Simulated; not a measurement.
**TbAuO3: what a guessed cell relaxes into**

Where does this trial cell of TbAuO3 go when cell and atoms are let free?

Method: DFT PBE, scalar-relativistic, plane waves, PAW; 4f electrons in the core of a trivalent norm-conserving potential.

2 further runs of the same task are left out: 1 that didn't finish, 1 set aside as unsound or not needed.

**1. Starting point**

Symmetry: Pm-3m, No. 221, cubic system. The conventional cell has a = 3.992 Å, b = 3.992 Å, c = 3.992 Å, α = 90.00°, β = 90.00°, γ = 90.00°. Around Tb (site symmetry m-3m) lie 12 O at 2.82 Å. Around Au (site symmetry m-3m) lie 6 O at 2.00 Å. O (site symmetry 4/mmm) has 2 Au at 2.00 Å and 4 Tb at 2.82 Å in its first shell of neighbours.

As a file:

```
Tb Au O
1.0
     3.99207    0.00000    0.00000
     0.00000    3.99207    0.00000
     0.00000    0.00000    3.99207
Tb Au O
1 1 3
Direct
  0.00000 0.00000 0.00000
  0.50000 0.50000 0.50000
  0.50000 0.50000 0.00000
  0.50000 0.00000 0.50000
  0.00000 0.50000 0.50000
```

A structure generator made this guess: species swapped into a database cell of CdNi3N (Pm-3m, No. 221), with Tb on the Cd sites, O on the Ni sites and Au on the N sites. Its size is a rough estimate.

**2. A first look at the guess**

The input, input.yaml:

```yaml
crystal:
  lattice:
    - [3.99207036, 0.0, 0.0]
    - [0.0, 3.99207036, 0.0]
    - [0.0, 0.0, 3.99207036]
  atoms:
    - { symbol: Tb, position: [0.0, 0.0, 0.0] }
    - { symbol: Au, position: [0.5, 0.5, 0.5] }
    - { symbol: O, position: [0.5, 0.5, 0.0] }
    - { symbol: O, position: [0.5, 0.0, 0.5] }
    - { symbol: O, position: [0.0, 0.5, 0.5] }
basis:
  ecutwfc: 690
kpoints:
  mp_grid: { grid: [4, 4, 4] }
hamiltonian:
  xc: pbe
  pseudopotentials:
    kind: paw
    paw: { Tb: "pseudopotentials/pbe/nc/lanthanide_3plus/Tb.nc.paw" }
scf:
  occupations: { method: gaussian, width: 0.1 }
  lower_state_search: "off"
output:
  forces: true
  stress: true
  eigenvalues: true
```

On the command line:

```
> dft run input.yaml --threads 1 --pin off --max-ram 2560MiB --backend cpu --events-out ev --progress --plain --runs-dir out
```

What it wrote (excerpt; [...] marks lines left out):

```text
Warning: RAYON_NUM_THREADS=1 ignored (pool sized by the plan → 1); use --threads N
Tb: read from a norm-conserving record beside PAW files; such a site has no one-centre terms, and under a hybrid no exact exchange with its core (scaled_semilocal), whatever hamiltonian.pseudopotentials.frozen_core_exchange says
[...]
Pseudopotentials: kind: paw
Pseudopotential: Tb, nc, valence charge 11, recommended cutoff 680.284656 eV (normal), <dir>
Pseudopotential: Au, paw, valence charge 19, recommended cutoff 420 eV (normal), Au.paw
Pseudopotential: O, paw, valence charge 6, recommended cutoff 420 eV (normal), O.paw
Functional definition: PBE
[...]
Crystal: 5 atoms, lattice volume = 63.620 Å³
Basis set: ecut = 690 eV, 2601 PW (Γ), exchange–correlation on 72×72×72 points (8 copies of the dense FFT grid, shifted against one another)
Bands: 29, of which v1, the nominal top of the filled ones, is band 24 counted from 1 (23 counted from 0)
Symmetry: 48 space group operations
Space group: Pm-3m (ITA 221), of the structure as read, at distance tolerance 4.0e-5 Å
k-points: 10 of 64
[...]
SCF iter   1: F=—  HF=-16012.392621 eV  |F-HF|=—  |Δ(HF+E_count)|=         —  Δρ=1.14e-1  dr2=9.77e0  ethr=3.10e-3  ⟨swp⟩=6.3  Hψ=1151  notcnv=0
[...]
SCF iter   9: F=-16009.607656 eV  HF=-16009.607656 eV  |F-HF|=3.05e-9  |Δ(HF+E_count)|=   1.16e-7  Δρ=3.56e-6  dr2=9.31e-9  ethr=2.08e-10  ⟨swp⟩=7.6  Hψ=1479  notcnv=0
[...]
SCF converged after 9 iterations
Free energy (F): -16009.607656 eV
[...]
E sigma→0 (E₀):  -16009.592963 eV
Entropy (-TS):   -0.029387 eV (-5.877 meV/atom)
Fermi energy:    15.548338 eV
[...]
--- Forces (eV/Å), atoms counted from 1 ---
  atom   1  Tb    -0.00000000     0.00000000    -0.00000000
  atom   2  Au     0.00000000    -0.00000000     0.00000000
  atom   3  O      0.00000000     0.00000000     0.00000000
  atom   4  O      0.00000000    -0.00000000    -0.00000000
  atom   5  O      0.00000000     0.00000000    -0.00000000
[...]
--- Stress (GPa, compression-positive) ---
       16.798474       0.000000      -0.000000
        0.000000      16.798474       0.000000
        0.000000       0.000000      16.798474
  P = ⅓ Tr σ = 16.7985 GPa (167.985 kbar)
--- Band table (eV; the first three rows and the last of 10) ---
[...]
```

Run time: 3.3 s. Hardware: 1 thread of Arm Neoverse V1, shared host; peak memory 0.3 GiB.

From the probe: pressure 16.8 GPa, largest force 0.00 eV/Å, gap on this mesh none (metal). A guess like this is first relaxed loosely on the coarse mesh.

**3. Spin check on a coarse mesh**

Edit input.yaml of step 2 so:

```diff
@@ -7,3 +7,3 @@
     - { symbol: Tb, position: [0.0, 0.0, 0.0] }
-    - { symbol: Au, position: [0.5, 0.5, 0.5] }
+    - { symbol: Au, position: [0.5, 0.5, 0.5], spin: 1.0 }
     - { symbol: O, position: [0.5, 0.5, 0.0] }
@@ -27 +27,4 @@
   eigenvalues: true
+  populations: true
+magnetization:
+  spin_polarized: true
```

On the command line:

```
> dft run input.yaml --threads 1 --pin off --max-ram 2560MiB --backend cpu --events-out ev --progress --plain --runs-dir out
```

What it wrote (excerpt; [...] marks lines left out):

```text
[...]
SCF converged after 13 iterations
Magnetization: 0.4620 μB (24.2310 up, 23.7690 down)
Absolute magnetization: 0.4906 μB (∫|ρ↑−ρ↓|, with the PAW one-centre terms)
Spin contamination: 0.0010 ħ² per cell (⟨S²⟩ above its minimum at these occupations)
Per-site moments (μB) at R_I (Å): [(-0.004271816276748619, 1.1644132592935517), (0.2098192791272785, 0.82336451175), (0.07330537137513907, 0.82336451175), (0.07330537137513908, 0.82336451175), (0.07330537137513911, 0.82336451175)]
Free energy (F): -16009.616999 eV
[...]
E sigma→0 (E₀):  -16009.610186 eV
Entropy (-TS):   -0.013626 eV (-2.725 meV/atom)
Fermi energy:    15.502535 eV
[...]
--- Forces (eV/Å), atoms counted from 1 ---
  atom   1  Tb    -0.00000000     0.00000000     0.00000000
  atom   2  Au     0.00000000    -0.00000000    -0.00000000
  atom   3  O      0.00000000    -0.00000000    -0.00000000
  atom   4  O      0.00000000    -0.00000000     0.00000000
  atom   5  O      0.00000000     0.00000000    -0.00000000
[...]
--- Stress (GPa, compression-positive) ---
       16.788694      -0.000000      -0.000000
        0.000000      16.788694       0.000000
        0.000000      -0.000000      16.788694
  P = ⅓ Tr σ = 16.7887 GPa (167.887 kbar)
--- Band table (eV; the first three rows and the last of 20) ---
[...]
--- Löwdin populations: 5 sites ---
  site symbol       q [e]    m [muB]
     0     Tb      9.8581    -0.0127
     1     Au     17.5060     0.2109
     2      O      6.7966     0.0860
     3      O      6.7966     0.0860
     4      O      6.7966     0.0860
  spilling = 0.005123 (of n_electrons = 48.000000)
```

Wall time 10 s (1 thread of Arm Neoverse V1, shared host); peak memory 0.35 GiB.

By site:

```tsv
atom	moment in the atom's sphere (μB)	Löwdin electrons
Tb1	0.00	9.86
Au2	0.21	17.51
O3	0.07	6.80
O4	0.07	6.80
O5	0.07	6.80
```

The Löwdin counts miss 0.25 of the 48 electrons, which the atomic orbitals do not span, so they are no charges.

The same cell is solved with trial moments on Au. The largest site moment that stays is 0.21 μB and the cell's total 0.46 μB. The workflow keeps spin only above 0.25 μB on a site, so the next run goes without spin, although a moment survived, so a magnetic state may lie a little lower.

**4. Rough relaxation on the coarse mesh**

Edit input.yaml of step 3 so:

```diff
@@ -7,3 +7,3 @@
     - { symbol: Tb, position: [0.0, 0.0, 0.0] }
-    - { symbol: Au, position: [0.5, 0.5, 0.5], spin: 1.0 }
+    - { symbol: Au, position: [0.5, 0.5, 0.5] }
     - { symbol: O, position: [0.5, 0.5, 0.0] }
@@ -27,4 +27,6 @@
   eigenvalues: true
-  populations: true
-magnetization:
-  spin_polarized: true
+relax:
+  adjacent_minimum: "off"
+  f_tol: 0.04
+  max_steps: 70
+  cell: { stress_tol: 0.4 }
```

On the command line:

```
> dft run input.yaml --threads 1 --pin off --max-ram 2560MiB --backend cpu --events-out ev --progress --plain --runs-dir out
```

What it wrote:

```text
Warning: RAYON_NUM_THREADS=1 ignored (pool sized by the plan → 1); use --threads N
Tb: read from a norm-conserving record beside PAW files; such a site has no one-centre terms, and under a hybrid no exact exchange with its core (scaled_semilocal), whatever hamiltonian.pseudopotentials.frozen_core_exchange says
Engine: dft, aarch64-unknown-linux-gnu
[... 5 set-up lines as earlier in the session ...]
  parameter kappa = 0.804
  parameter beta = 0.06672455060314922
  exchange = pbe_x(kappa = kappa, mu = beta*pi^2/3)
  correlation = pbe_c(beta = beta)
Crystal: 5 atoms, lattice volume = 63.620 Å³
Basis set: ecut = 690 eV, 2601 PW (Γ), exchange–correlation on 72×72×72 points (8 copies of the dense FFT grid, shifted against one another)
Bands: 29, of which v1, the nominal top of the filled ones, is band 24 counted from 1 (23 counted from 0)
[... 2 set-up lines as earlier in the session ...]
k-points: 10 of 64
Non-local potential: Tb, projectors of the file, l = 0: 2, l = 1: 2, l = 2: 2, l = 3: 1
Non-local potential: Au, projectors of the file, l = 0: 3, l = 1: 2, l = 2: 2, l = 3: 1
Non-local potential: O, projectors of the file, l = 0: 2, l = 1: 2, l = 2: 1
PAW form: soft (Blöchl's): semilocal exchange-correlation on the pseudo side does not see the compensation charge
PAW one-centre angular grid: Au, 590 points (default); XC on 64 Gauss nodes
PAW one-centre angular grid: O, 110 points (default); XC on 64 Gauss nodes
Initial density: superposition of atomic densities (chi_scale 0.1, normalization cell, long waves kept (reshape's long-wave potential 0.03 eV rms))
Initial wavefunctions: pseudopotential atomic-orbital guess
Functional: x = pbe(κ = 0.804, μ = 0.2195149727645171), c = pbe(β = 0.06672455060314922)
SCF iter   1: F=—  HF=-16012.392621 eV  |F-HF|=—  |Δ(HF+E_count)|=         —  Δρ=1.14e-1  dr2=9.77e0  ethr=3.10e-3  ⟨swp⟩=6.3  Hψ=1151  notcnv=0
preconditioner: auto → Kerker (q_TF=auto, 2.603 Å⁻¹)  [metal: Δε(μ)=0.043 eV  Ē_g=13.926 eV  σ=0.100 eV  W_gap=0.24  n_scr=18 (ndim 8)  ℏωp=28.7 eV  f_vac=0.000  D(μ)=6.46/eV (n_scr^D=80)]
SCF iter   2: F=—  HF=-16010.335938 eV  |F-HF|=—  |Δ(HF+E_count)|=    2.06e0  Δρ=4.87e-2  dr2=2.47e0  ethr=3.10e-3  ⟨swp⟩=3.0  Hψ=599  notcnv=0  defer=5
SCF iter   3: F=—  HF=-16009.680655 eV  |F-HF|=—  |Δ(HF+E_count)|=   6.55e-1  Δρ=1.62e-2  dr2=2.31e-1  ethr=3.10e-3  ⟨swp⟩=3.2  Hψ=491  notcnv=0  defer=5
SCF iter   4: F=—  HF=-16009.613101 eV  |F-HF|=—  |Δ(HF+E_count)|=   6.76e-2  Δρ=4.19e-3  dr2=2.37e-2  ethr=4.81e-4  ⟨swp⟩=3.3  Hψ=562  notcnv=0  defer=5
SCF iter   5: F=—  HF=-16009.608337 eV  |F-HF|=—  |Δ(HF+E_count)|=   4.76e-3  Δρ=1.79e-3  dr2=3.08e-3  ethr=4.94e-5  ⟨swp⟩=2.5  Hψ=496  notcnv=0  defer=5
SCF iter   6: F=—  HF=-16009.607681 eV  |F-HF|=—  |Δ(HF+E_count)|=   6.57e-4  Δρ=3.77e-4  dr2=5.90e-5  ethr=6.41e-6  ⟨swp⟩=2.8  Hψ=465  notcnv=0  defer=5
SCF iter   7: F=—  HF=-16009.607656 eV  |F-HF|=—  |Δ(HF+E_count)|=   2.49e-5  Δρ=9.91e-5  dr2=6.10e-6  ethr=1.23e-7  ⟨swp⟩=2.9  Hψ=546  notcnv=0  defer=4
SCF iter   8: F=—  HF=-16009.607656 eV  |F-HF|=—  |Δ(HF+E_count)|=   5.47e-7  Δρ=2.78e-5  dr2=7.86e-7  ethr=1.27e-8  ⟨swp⟩=2.6  Hψ=540  notcnv=0  defer=4
SCF iter   9: F=-16009.607656 eV  HF=-16009.607656 eV  |F-HF|=3.05e-9  |Δ(HF+E_count)|=   1.16e-7  Δρ=3.56e-6  dr2=9.31e-9  ethr=2.08e-10  ⟨swp⟩=7.6  Hψ=1479  notcnv=0
SCF 1 converged in 9 iterations: F = -16009.607656 eV  dr2 = 9.31e-9
relax step   1: F+E_penalty+E_count = -16009.60765623 eV  Δ(F+E_penalty+E_count) = +0.000e0 eV  max|allowed force component| = 8.094e-29 eV/Å  Δτ_max = 0.0000 Å  P = +16.798 GPa  Ω = 63.620 Å³  (9 SCF iters, dr2 threshold 1.00e-7 eV, accepted)
Crystal: 5 atoms, lattice volume = 70.285 Å³
Basis set: ecut = 690 eV, 2945 PW (Γ), exchange–correlation on 72×72×72 points (8 copies of the dense FFT grid, shifted against one another)
Initial density: handed on by an earlier stage of this run
Initial wavefunctions: those handed on with the density
iter 1 solved again at ethr=2.78e-4 eV; its pass at ethr=3.10e-3 eV (dr2=1.33e-1 eV) is discarded
SCF iter   1: F=—  HF=-16009.917421 eV  |F-HF|=—  |Δ(HF+E_count)|=         —  Δρ=1.45e-2  dr2=1.36e-1  ethr=2.78e-4  ⟨swp⟩=1.6  Hψ=1587  notcnv=0
preconditioner: auto → Kerker (q_TF=auto, 2.560 Å⁻¹)  [metal: Δε(μ)=0.069 eV  Ē_g=12.074 eV  σ=0.100 eV  W_gap=0.38  n_scr=18 (ndim 8)  ℏωp=27.3 eV  f_vac=0.000  D(μ)=6.00/eV (n_scr^D=80)]
SCF iter   2: F=—  HF=-16009.892528 eV  |F-HF|=—  |Δ(HF+E_count)|=   2.49e-2  Δρ=5.38e-3  dr2=2.28e-2  ethr=2.78e-4  ⟨swp⟩=2.1  Hψ=424  notcnv=0
SCF iter   3: F=—  HF=-16009.888594 eV  |F-HF|=—  |Δ(HF+E_count)|=   3.93e-3  Δρ=1.52e-3  dr2=1.64e-3  ethr=4.75e-5  ⟨swp⟩=2.2  Hψ=416  notcnv=0
SCF iter   4: F=—  HF=-16009.888567 eV  |F-HF|=—  |Δ(HF+E_count)|=   2.75e-5  Δρ=3.27e-4  dr2=6.21e-5  ethr=3.41e-6  ⟨swp⟩=3.2  Hψ=597  notcnv=0
SCF iter   5: F=—  HF=-16009.888765 eV  |F-HF|=—  |Δ(HF+E_count)|=   1.98e-4  Δρ=8.35e-5  dr2=5.46e-6  ethr=1.29e-7  ⟨swp⟩=2.3  Hψ=450  notcnv=0
SCF iter   6: F=-16009.888767 eV  HF=-16009.888767 eV  |F-HF|=4.26e-8  |Δ(HF+E_count)|=   2.14e-6  Δρ=1.87e-5  dr2=2.73e-7  ethr=1.04e-9  ⟨swp⟩=7.4  Hψ=1356  notcnv=0
SCF 2 converged in 6 iterations: F = -16009.888767 eV  dr2 = 2.73e-7
relax step   2: F+E_penalty+E_count = -16009.88876704 eV  Δ(F+E_penalty+E_count) = -2.811e-1 eV  max|allowed force component| = 6.311e-30 eV/Å  Δτ_max = 0.0000 Å  P = -1.519 GPa  Ω = 70.285 Å³  energy of the carried Pulay correction = -3.963e-4 eV  (6 SCF iters, dr2 threshold 5.00e-7 eV, accepted)
Crystal: 5 atoms, lattice volume = 69.680 Å³
Basis set: ecut = 690 eV, 2897 PW (Γ), exchange–correlation on 72×72×72 points (8 copies of the dense FFT grid, shifted against one another)
iter 1 solved again at ethr=1.70e-6 eV; its pass at ethr=3.10e-3 eV (dr2=8.17e-4 eV) is discarded
SCF iter   1: F=—  HF=-16009.892289 eV  |F-HF|=—  |Δ(HF+E_count)|=         —  Δρ=1.10e-3  dr2=9.11e-4  ethr=1.70e-6  ⟨swp⟩=2.6  Hψ=1444  notcnv=0
preconditioner: auto → Kerker (q_TF=auto, 2.564 Å⁻¹)  [metal: Δε(μ)=0.059 eV  Ē_g=12.153 eV  σ=0.100 eV  W_gap=0.32  n_scr=18 (ndim 8)  ℏωp=27.4 eV  f_vac=0.000  D(μ)=5.98/eV (n_scr^D=80)]
SCF iter   2: F=—  HF=-16009.892122 eV  |F-HF|=—  |Δ(HF+E_count)|=   1.67e-4  Δρ=4.65e-4  dr2=2.30e-4  ethr=1.70e-6  ⟨swp⟩=2.3  Hψ=451  notcnv=0
SCF iter   3: F=—  HF=-16009.892243 eV  |F-HF|=—  |Δ(HF+E_count)|=   1.21e-4  Δρ=1.33e-4  dr2=1.93e-5  ethr=4.80e-7  ⟨swp⟩=2.9  Hψ=444  notcnv=0
iter 4 did not close the SCF: its close was put off for the readings that it lacked (scf_convergence_deferred on its scf_iter line)
SCF iter   4: F=-16009.892239 eV  HF=-16009.892239 eV  |F-HF|=1.64e-8  |Δ(HF+E_count)|=   3.56e-6  Δρ=2.87e-5  dr2=3.54e-7  ethr=4.02e-8  ⟨swp⟩=2.4  Hψ=480  notcnv=0
iter 5 did not close the SCF: its close was put off for the readings that it lacked (scf_convergence_deferred on its scf_iter line)
SCF iter   5: F=-16009.892240 eV  HF=-16009.892240 eV  |F-HF|=5.24e-9  |Δ(HF+E_count)|=   9.98e-8  Δρ=6.53e-6  dr2=2.05e-8  ethr=7.38e-10  ⟨swp⟩=2.5  Hψ=487  notcnv=0
SCF iter   6: F=-16009.892240 eV  HF=-16009.892240 eV  |F-HF|=5.89e-10  |Δ(HF+E_count)|=   9.54e-9  Δρ=1.63e-6  dr2=1.61e-9  ethr=4.28e-11  ⟨swp⟩=3.0  Hψ=1035  notcnv=0
SCF 3 converged in 6 iterations: F = -16009.892240 eV  dr2 = 1.61e-9
relax step   3: F+E_penalty+E_count = -16009.89223955 eV  Δ(F+E_penalty+E_count) = -3.473e-3 eV  max|allowed force component| = 2.787e-29 eV/Å  Δτ_max = 0.0000 Å  P = -0.289 GPa  Ω = 69.680 Å³  energy of the carried Pulay correction = -3.620e-4 eV  (6 SCF iters, dr2 threshold 5.00e-7 eV, accepted)
Initial wavefunctions: pseudopotential atomic-orbital guess (no wavefunctions were taken with the density)
iter 1 solved again at ethr=8.06e-8 eV; its pass at ethr=3.10e-3 eV (dr2=3.87e-5 eV) is discarded
SCF iter   1: F=—  HF=-16009.887212 eV  |F-HF|=—  |Δ(HF+E_count)|=         —  Δρ=8.70e-4  dr2=1.19e-5  ethr=8.06e-8  ⟨swp⟩=4.7  Hψ=2156  notcnv=0
preconditioner: auto → Kerker (q_TF=auto, 2.564 Å⁻¹)  [metal: Δε(μ)=0.066 eV  Ē_g=12.156 eV  σ=0.100 eV  W_gap=0.36  n_scr=18 (ndim 8)  ℏωp=27.4 eV  f_vac=0.000  D(μ)=6.02/eV (n_scr^D=80)]
SCF iter   2: F=—  HF=-16009.891596 eV  |F-HF|=—  |Δ(HF+E_count)|=   4.38e-3  Δρ=4.39e-4  dr2=2.36e-6  ethr=2.47e-8  ⟨swp⟩=2.6  Hψ=417  notcnv=0
SCF iter   3: F=—  HF=-16009.892828 eV  |F-HF|=—  |Δ(HF+E_count)|=   1.23e-3  Δρ=1.58e-4  dr2=5.56e-7  ethr=4.92e-9  ⟨swp⟩=2.2  Hψ=412  notcnv=0
SCF iter   4: F=—  HF=-16009.893010 eV  |F-HF|=—  |Δ(HF+E_count)|=   1.81e-4  Δρ=4.77e-6  dr2=1.53e-8  ethr=1.16e-9  ⟨swp⟩=2.4  Hψ=444  notcnv=0
SCF iter   5: F=—  HF=-16009.893010 eV  |F-HF|=—  |Δ(HF+E_count)|=   8.76e-8  Δρ=1.97e-6  dr2=5.86e-9  ethr=3.20e-11  ⟨swp⟩=2.8  Hψ=431  notcnv=0
SCF iter   6: F=-16009.893010 eV  HF=-16009.893010 eV  |F-HF|=5.38e-10  |Δ(HF+E_count)|=  4.78e-10  Δρ=7.70e-7  dr2=7.82e-10  ethr=6.67e-12  ⟨swp⟩=5.2  Hψ=1042  notcnv=0
SCF 4 converged in 6 iterations: F = -16009.893010 eV  dr2 = 7.82e-10
relax step   4: F+E_penalty+E_count = -16009.89300969 eV  Δ(F+E_penalty+E_count) = -7.701e-4 eV  max|allowed force component| = 1.625e-29 eV/Å  Δτ_max = 0.0000 Å  P = -0.261 GPa  Ω = 69.680 Å³  stress off target by 2.61e-1 GPa  SCF on the basis re-selected at this cell (its energy is not comparable with the rows above)  (6 SCF iters)
basis re-selected at this cell: Δ(F+E_penalty+E_count) = -7.701e-4 eV, ΔP = +0.027 GPa vs the last step (what re-selecting the basis moved, of the pressure what is left beyond the Pulay correction that the steps carried, after the strain that the cell walked since its last selection, with what the two solves' SCF thresholds leave and, on support functions, any second-order correction that the steps lacked; it is no measure of the basis error at this ecutwfc). This SCF's stress stands 2.61e-1 GPa from its target on what of the cell is left free (relax.cell.stress_tol is 4.00e-1 GPa) and its largest allowed force component is 1.63e-29 eV/Å (relax.f_tol is 4.00e-2 eV/Å): within both
SCF converged after 6 iterations
Free energy (F): -16009.893010 eV
Harris-Foulkes:  -16009.893010 eV  (|F-HF|=5.38e-10)
Internal energy: -16009.862954 eV  (E = F + TS)
E sigma→0 (E₀):  -16009.877982 eV
Entropy (-TS):   -0.030056 eV (-6.011 meV/atom)
Fermi energy:    13.452093 eV
--- Per-component energies (eV) ---
  E_band       = -416.188439
  E_kinetic    = 1397.766947
  E_local      = -4123.734682  (includes V_loc(G=0)·N_el)
  E_nonlocal   = 251.246728
  E_hartree    = 1637.668022
  E_xc         = -740.159760
  E_vxc        = -751.767666  (∫ρ·V_xc dr)
  E_paw        = -10178.644287  (= ΣΔE_a)
  E_vpaw       = -465.038187  (= ΣTr[D̂ρ^β])
  E_aug_tail   = 0.000664  (compensation charges beyond the density's cutoff)
  E_ewald      = -4254.006585
  E_smearing   = -0.030056  (= −TS)
  E_closure    = 0.000000  (closes the sum)
  Σ components = -16009.893010   (vs F -16009.893010, Δ=0.00e0)
--- Forces (eV/Å), atoms counted from 1 ---
  atom   1  Tb    -0.00000000     0.00000000    -0.00000000
  atom   2  Au     0.00000000     0.00000000     0.00000000
  atom   3  O     -0.00000000     0.00000000     0.00000000
  atom   4  O     -0.00000000    -0.00000000     0.00000000
  atom   5  O      0.00000000    -0.00000000     0.00000000
  max |Σ_I F_I| component: 1.68e-29 eV/Å
--- Stress (GPa, compression-positive) ---
       -0.261199      -0.000000      -0.000000
       -0.000000      -0.261199       0.000000
       -0.000000       0.000000      -0.261199
  P = ⅓ Tr σ = -0.2612 GPa (-2.612 kbar)
--- Band table (eV; the first three rows and the last of 10) ---
  k-point 0: bands = ["-93.5083", "-44.9814", "-44.9814", "-44.9814", "-35.2279", "-11.6900", "-11.6900", "-11.6900", "-6.8489", "-5.8252", "-5.8252", "7.2328", "7.2328", "7.2328", "8.0116", "8.0116", "8.0116", "9.5550", "9.5550", "9.5550", "9.8717", "9.8717", "9.8717", "9.9745", "9.9745", "13.3652", "13.3652", "13.4901", "15.2920"]
  k-point 1: bands = ["-93.5083", "-44.9821", "-44.9813", "-44.9813", "-35.2266", "-11.7585", "-11.6855", "-11.6855", "-6.6096", "-5.8107", "-5.7462", "5.5415", "7.0045", "7.0045", "7.5528", "7.5528", "8.0437", "8.4250", "9.0244", "9.6126", "9.6126", "9.9793", "10.5297", "10.5297", "11.9274", "14.0349", "14.2375", "15.0672", "15.2071"]
  k-point 2: bands = ["-93.5083", "-44.9829", "-44.9812", "-44.9812", "-35.2253", "-11.8247", "-11.6811", "-11.6811", "-6.3460", "-5.7960", "-5.6716", "4.3259", "6.7466", "6.7466", "7.3362", "7.3362", "7.9004", "8.0763", "8.6201", "9.5131", "9.5131", "9.9820", "11.1790", "11.1790", "12.5736", "14.8018", "15.0251", "15.1218", "16.3608"]
  k-point 9: bands = ["-93.5083", "-44.9826", "-44.9826", "-44.9826", "-35.2203", "-11.7554", "-11.7554", "-11.7554", "-5.6238", "-5.6238", "-5.6238", "4.1887", "4.4030", "4.4030", "5.6588", "5.6588", "5.6588", "10.5248", "10.5248", "10.5248", "11.2839", "11.2839", "11.2839", "14.4413", "14.4413", "14.4413", "15.8906", "15.8906", "16.0610"]
--- Relaxed structure (3 steps of the walk, 3 accepted, 1 SCFs on fresh bases) ---
  F+E_penalty+E_count = -16009.89300969 eV   max|allowed force component| = 1.625e-29 eV/Å   (the final SCF, on the basis selected at the relaxed cell)
  cell:  # Å, volume = 69.6796 Å³
    - [4.114987871274193, 2.046300565911438e-33, 7.703719777548943e-34]
    - [2.046300565911438e-33, 4.114987871274193, 0.0]
    - [7.703719777548943e-34, 0.0, 4.114987871274193]
  atoms:
    - { symbol: Tb, position: [-8.693950609773598e-36, 1.4573674432077618e-36, -1.0553350450847733e-36] }
    - { symbol: Au, position: [0.5, 0.5, 0.5] }
    - { symbol: O, position: [0.5, 0.5, 9.548269455467996e-37] }
    - { symbol: O, position: [0.5, 9.54826945547099e-37, 0.5] }
    - { symbol: O, position: [1.8593998414415887e-36, 0.5, 0.5] }
```

Run time: 13 s. Hardware: 1 thread of Arm Neoverse V1, shared host; peak memory 0.32 GiB.

Step by step:

| step | energy from step 1 (eV/cell) | largest force component (eV/Å) | pressure (GPa) | volume (Å³) |
| --- | --- | --- | --- | --- |
| 1 | 0.0000 | 0.0000 | 16.80 | 63.62 |
| 2 | -0.2811 | 0.0000 | -1.52 | 70.28 |
| 3 | -0.2846 | 0.0000 | -0.29 | 69.68 |
| 4 | -0.2854 | 0.0000 | -0.26 | 69.68 |

Step 1 is the start. Step 4 repeats the geometry before it on a plane-wave basis chosen anew for that cell, so its energy need not be comparable with the rows above.

|  | before | after | change |
| --- | --- | --- | --- |
| a (Å) | 3.992 | 4.115 | +3.1 % |
| b (Å) | 3.992 | 4.115 | +3.1 % |
| c (Å) | 3.992 | 4.115 | +3.1 % |
| volume (Å³/atom) | 12.72 | 13.94 | +9.5 % |
| shortest distance (Å) | 1.996 | 2.057 | +3.1 % |
| space group (0.01 Å) | Pm-3m | Pm-3m | same |

Forces and stress were held to the start's 48 operations: a distortion of lower symmetry was not tested.

[end of part 1 of 2]
